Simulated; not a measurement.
# BF₂HS: one molecule under many settings, part 2 of 2

Gaussian basis; the settings change from run to run.

## (7) PBE0-DH/ANO-RCC-VTZP

This run has the search for lower states set to light.

Input file in.yaml:

```yaml
crystal:
  periodic: [false, false, false]
  atoms:
    - {symbol: F, position_ang: [0.433765, -1.758072, 0.089134]}
    - {symbol: B, position_ang: [0.064015, -0.499780, 0.217682]}
    - {symbol: F, position_ang: [-0.413103, -0.105149, 1.382352]}
    - {symbol: S, position_ang: [0.226449, 0.610386, -1.190272]}
    - {symbol: H, position_ang: [-0.261326, 1.678915, -0.540296]}
basis:
  gaussian: {orbitals: ANO-RCC-VTZP}
hamiltonian: {xc: {name: PBE0-DH}}
scf: {lower_state_search: light}
```

On the command line:

```sh
> dft run in.yaml --threads 2 --pin off --events-out ev --progress --plain --max-ram 22528MiB --backend cpu
```

The log of the run:

```text
Functional definition: PBE0-DH
  name "PBE0-DH"
  cite "Brémond & Adamo, J. Chem. Phys. 135, 024106 (2011) doi:10.1063/1.3604569"
  cite "Perdew, Burke & Ernzerhof, Phys. Rev. Lett. 77, 3865 (1996) doi:10.1103/PhysRevLett.77.3865"
  parameter a = 1/2
  parameter c = 1/8
  exchange = (1 - a)*pbe_x + a*exact_x
  correlation = (1 - c)*pbe_c + c*(mp2_os + mp2_ss)
865 factors; integrals over basis functions are off by at most 9.2e-4 eV
mean field evaluation 1: about -16988.2333 eV, gradient 3.4e1 eV
mean field evaluation 2: about -16988.4795 eV, gradient 3.4e1 eV
mean field evaluation 4: about -16990.1993 eV, gradient 1.8e0 eV
mean field evaluation 8: about -16990.2178 eV, gradient 1.0e-1 eV
mean field evaluation 16: about -16990.2178 eV, gradient 6.7e-5 eV
mean field -16990.21783952 eV, -624.3789892190 hartree, gradient 2.5e-6 eV, S^2 0.000000; 0 other end points of the search recorded, 0 dependent functions left out
8 core orbitals not correlated: weight in the atoms' cores, before any rotation towards them, 1.000 or more for the frozen orbitals, at most 0.000 for the correlated occupied ones
reference -16990.21786558 eV, -624.3789901768 hartree; 12, 12 occupied and 118, 118 virtual orbitals, 865 factors
second order -25.22990011 eV of doubles, -0.00000000 eV of singles
Total energy: -16993.37160309 eV, -624.4948878927 hartree
Relativity: scalar
```

It took 4.8 s on 2 threads of AMD EPYC 7R13, shared host.

## (8) CAM-B3LYP/aug-pcseg-2

Set apart from the defaults: multiplicity 3, coordinates scaled by 1.12, D3(BJ) dispersion, high accuracy.

Input file in.yaml:

```yaml
crystal:
  periodic: [false, false, false]
  atoms:
    - {symbol: F, position_ang: [0.485816, -1.969041, 0.099830]}
    - {symbol: B, position_ang: [0.071697, -0.559753, 0.243804]}
    - {symbol: F, position_ang: [-0.462675, -0.117767, 1.548235]}
    - {symbol: S, position_ang: [0.253623, 0.683632, -1.333104]}
    - {symbol: H, position_ang: [-0.292685, 1.880385, -0.605132]}
basis:
  gaussian: {orbitals: aug-pcseg-2}
magnetization: {spin_polarized: true, initial_magnetization: 2}
hamiltonian: {xc: {name: CAM-B3LYP}, dispersion: d3bj}
accuracy: high
output: {forces: true}
```

The command is unchanged.

The log of the run:

```text
Functional definition: CAM-B3LYP
  name "CAM-B3LYP"
  cite "Yanai, Tew & Handy, Chem. Phys. Lett. 393, 51 (2004) doi:10.1016/j.cplett.2004.06.011"
  cite "Iikura, Tsuneda, Yanai & Hirao, J. Chem. Phys. 115, 3540 (2001) doi:10.1063/1.1383587"
  cite "Becke, Phys. Rev. A 38, 3098 (1988) doi:10.1103/PhysRevA.38.3098"
  cite "Lee, Yang & Parr, Phys. Rev. B 37, 785 (1988) doi:10.1103/PhysRevB.37.785"
  cite "Vosko, Wilk & Nusair, Can. J. Phys. 58, 1200 (1980) doi:10.1139/p80-159"
  parameter alpha = 0.19
  parameter beta = 0.46
  parameter omega = 0.33/bohr
  parameter ac = 0.81
  # Exact exchange under (alpha + beta erf(omega r))/r, Becke's under what is left of 1/r.
  exchange = (1 - alpha - beta)*b88_x + beta*b88_x_sr(omega) + alpha*exact_x + beta*exact_x_lr(omega)
  correlation = (1 - ac)*vwn5_c + ac*lyp_c
3343 factors; integrals over basis functions are off by at most 3.7e-9 eV
720 factors; integrals over basis functions are off by at most 1.8e-9 eV
mean field evaluation 1: about -16956.0326 eV, gradient 3.4e1 eV
mean field evaluation 2: about -16950.6439 eV, gradient 5.8e1 eV
mean field evaluation 4: about -16960.3473 eV, gradient 1.6e0 eV
mean field evaluation 8: about -16960.4782 eV, gradient 3.8e-1 eV
mean field evaluation 16: about -16960.6589 eV, gradient 2.1e0 eV
mean field evaluation 32: about -16960.9451 eV, gradient 4.9e-3 eV
mean field evaluation 64: about -16960.9451 eV, gradient 2.6e-7 eV
mean field -16960.94513821 eV, -623.3032372877 hartree, gradient 2.7e-8 eV, S^2 2.009347; 8 other end points of the search recorded, 0 dependent functions left out
the calculation of the forces begins
reference -16960.94515885 eV, -623.3032380462 hartree; 21, 19 occupied and 190, 192 virtual orbitals, 3343 factors
Total energy: -16961.00116241 eV, -623.3052961389 hartree
Atom 0 at     0.485816    -1.969041     0.099830 Å, force    -1.356353     4.894160     0.434150 eV/Å
Atom 1 at     0.071697    -0.559753     0.243804 Å, force    -1.073372    -1.992666     2.282627 eV/Å
Atom 2 at    -0.462675    -0.117767     1.548235 Å, force     2.231509    -1.358261    -4.159175 eV/Å
Atom 3 at     0.253623     0.683632    -1.333104 Å, force     1.107455    -2.304188     0.466603 eV/Å
Atom 4 at    -0.292685     1.880385    -0.605132 Å, force    -0.909239     0.760954     0.975795 eV/Å
Dipole moment:     0.090748     0.200803    -0.368002 e Å
```

Run time: 98 s. Hardware: 2 threads of AMD EPYC 7R13, shared host; peak memory 1.8 GiB.

Largest force 5.097 eV/Å, dipole 2.06 D, ⟨S²⟩ 2.009.

## (9) PBE0-DH/6-31G*

Input file in.yaml:

```yaml
crystal:
  periodic: [false, false, false]
  atoms:
    - {symbol: F, position_ang: [0.433765, -1.758072, 0.089134]}
    - {symbol: B, position_ang: [0.064015, -0.499780, 0.217682]}
    - {symbol: F, position_ang: [-0.413103, -0.105149, 1.382352]}
    - {symbol: S, position_ang: [0.226449, 0.610386, -1.190272]}
    - {symbol: H, position_ang: [-0.261326, 1.678915, -0.540296]}
basis:
  gaussian: {orbitals: "6-31G*"}
hamiltonian: {xc: {name: PBE0-DH}}
```

The command is unchanged.

The log of the run:

```text
Functional definition: PBE0-DH
  name "PBE0-DH"
  cite "Brémond & Adamo, J. Chem. Phys. 135, 024106 (2011) doi:10.1063/1.3604569"
  cite "Perdew, Burke & Ernzerhof, Phys. Rev. Lett. 77, 3865 (1996) doi:10.1103/PhysRevLett.77.3865"
  parameter a = 1/2
  parameter c = 1/8
  exchange = (1 - a)*pbe_x + a*exact_x
  correlation = (1 - c)*pbe_c + c*(mp2_os + mp2_ss)
588 factors; integrals over basis functions are off by at most 8.9e-4 eV
mean field evaluation 1: about -16949.6919 eV, gradient 3.1e1 eV
mean field evaluation 2: about -16949.9003 eV, gradient 3.1e1 eV
mean field evaluation 4: about -16951.5124 eV, gradient 1.6e0 eV
mean field evaluation 8: about -16951.5250 eV, gradient 9.3e-2 eV
mean field evaluation 16: about -16951.5251 eV, gradient 1.0e-5 eV
mean field -16951.52505873 eV, -622.9570557520 hartree, gradient 1.2e-6 eV, S^2 0.000000; 0 other end points of the search recorded, 0 dependent functions left out
8 core orbitals not correlated: weight in the atoms' cores, before any rotation towards them, 1.000 or more for the frozen orbitals, at most 0.000 for the correlated occupied ones
reference -16951.52506953 eV, -622.9570561489 hartree; 12, 12 occupied and 46, 46 virtual orbitals, 588 factors
second order -17.96427061 eV of doubles, -0.00000000 eV of singles
Total energy: -16953.77060336 eV, -623.0395779950 hartree
```

It took 1.5 s on 2 threads of AMD EPYC 7R13, shared host.

## (10) CCSD(T)/def2-SVPD

This run has a point charge of 0.50 e beside it, correlated electrons set to all.

in.yaml: that of step 9 with these lines changed.

```diff
@@ -9,3 +9,4 @@
 basis:
-  gaussian: {orbitals: "6-31G*"}
-hamiltonian: {xc: {name: PBE0-DH}}
+  gaussian: {orbitals: def2-SVPD, point_charges: [{charge: 0.50, position_ang: [3.989, -0.663, 0.809]}]}
+hamiltonian: {xc: {name: HF}}
+correlation: {method: ccsd_t, electrons: all}
```

Launched as before.

The log of the run:

```text
Functional definition: HF
  name "HF"
  cite "Fock, Z. Phys. 61, 126 (1930) doi:10.1007/BF01340294"
  parent pbe
  exchange = exact_x
  correlation = 0
967 factors; integrals over basis functions are off by at most 6.3e-4 eV
mean field evaluation 1: about -16910.8059 eV, gradient 3.2e1 eV
mean field evaluation 2: about -16910.8452 eV, gradient 3.3e1 eV
mean field evaluation 4: about -16913.0015 eV, gradient 2.5e0 eV
mean field evaluation 8: about -16913.0330 eV, gradient 1.6e-1 eV
mean field evaluation 16: about -16912.9698 eV, gradient 5.3e-1 eV
mean field -16913.03318050 eV, -621.5425053177 hartree, gradient 3.7e-6 eV, S^2 0.000000; 0 other end points of the search recorded, 0 dependent functions left out
reference -16913.03318050 eV, -621.5425053177 hartree; 20, 20 occupied and 81, 81 virtual orbitals, 967 factors
second order -17.02886528 eV of doubles, -0.00000000 eV of singles
cycle   1  -17.11717661 eV  change   -8.8e-2 eV  update   9.9e-2
cycle   2  -17.49725334 eV  change   -3.8e-1 eV  update   2.8e-2
cycle   3  -17.58957217 eV  change   -9.2e-2 eV  update   1.5e-2
cycle   4  -17.58417034 eV  change    5.4e-3 eV  update   3.0e-3
cycle   5  -17.58128338 eV  change    2.9e-3 eV  update   1.1e-3
cycle   6  -17.58149939 eV  change   -2.2e-4 eV  update   3.4e-4
cycle   7  -17.58142285 eV  change    7.7e-5 eV  update   1.1e-4
cycle   8  -17.58137314 eV  change    5.0e-5 eV  update   4.2e-5
perturbative correction -0.46358364 eV, -0.0170363845 hartree
Total energy: -16931.07813728 eV, -622.2056452482 hartree
```

It took 13 s on 2 threads of AMD EPYC 7R13, shared host; peak memory 0.64 GiB.

T1 0.011.

## (11) The runs in one table

| level | charge | multiplicity | geometry | functions | energy (eV) | time |
| --- | --- | --- | --- | --- | --- | --- |
| MP2/STO-3G | 0 | 1 | shaken | 25 | -16720.000 | 0.25 s |
| wB97M-V/aug-pcseg-2 | 1 | 2 | scaled | 211 | -16955.342 | 12 s |
| r2SCANh/x2c-TZVPPall | 0 | 3 | shaken | 149 | -16993.658 | 12 s |
| B97/aug-cc-pVTZ | 0 | 1 | shaken | 211 | -16965.283 | 25 s |
| PBE-QIDH/def2-TZVP | 0 | 1 | shaken | 136 | -16955.752 | 5 s |
| PBE0-DH/ANO-RCC-VTZP | 0 | 1 | relaxed | 138 | -16993.372 | 4.8 s |
| CAM-B3LYP/aug-pcseg-2 | 0 | 3 | scaled | 211 | -16961.001 | 98 s |
| PBE0-DH/6-31G* | 0 | 1 | relaxed | 66 | -16953.771 | 1.5 s |
| CCSD(T)/def2-SVPD | 0 | 1 | relaxed, point charge | 101 | -16931.078 | 13 s |

## (12) Outcome

What follows sums up all 2 parts.

```
                                         quantity                        value
                                             runs                            9
                                         quickest           MP2/STO-3G, 0.25 s
                                          slowest  CAM-B3LYP/aug-pcseg-2, 98 s
spread of total energies, same state and geometry                      39.6 eV
```

CAM-B3LYP/aug-pcseg-2 took 390 times as long as MP2/STO-3G. The jobs differ in tasks and options as well as level. The totals spread over 40 eV; they can't be compared across methods or bases. Some of these runs are scalar-relativistic and others not, which shifts the totals of all-electron atoms past neon by eV; core potentials, where a basis has them, take the core out of the total altogether.
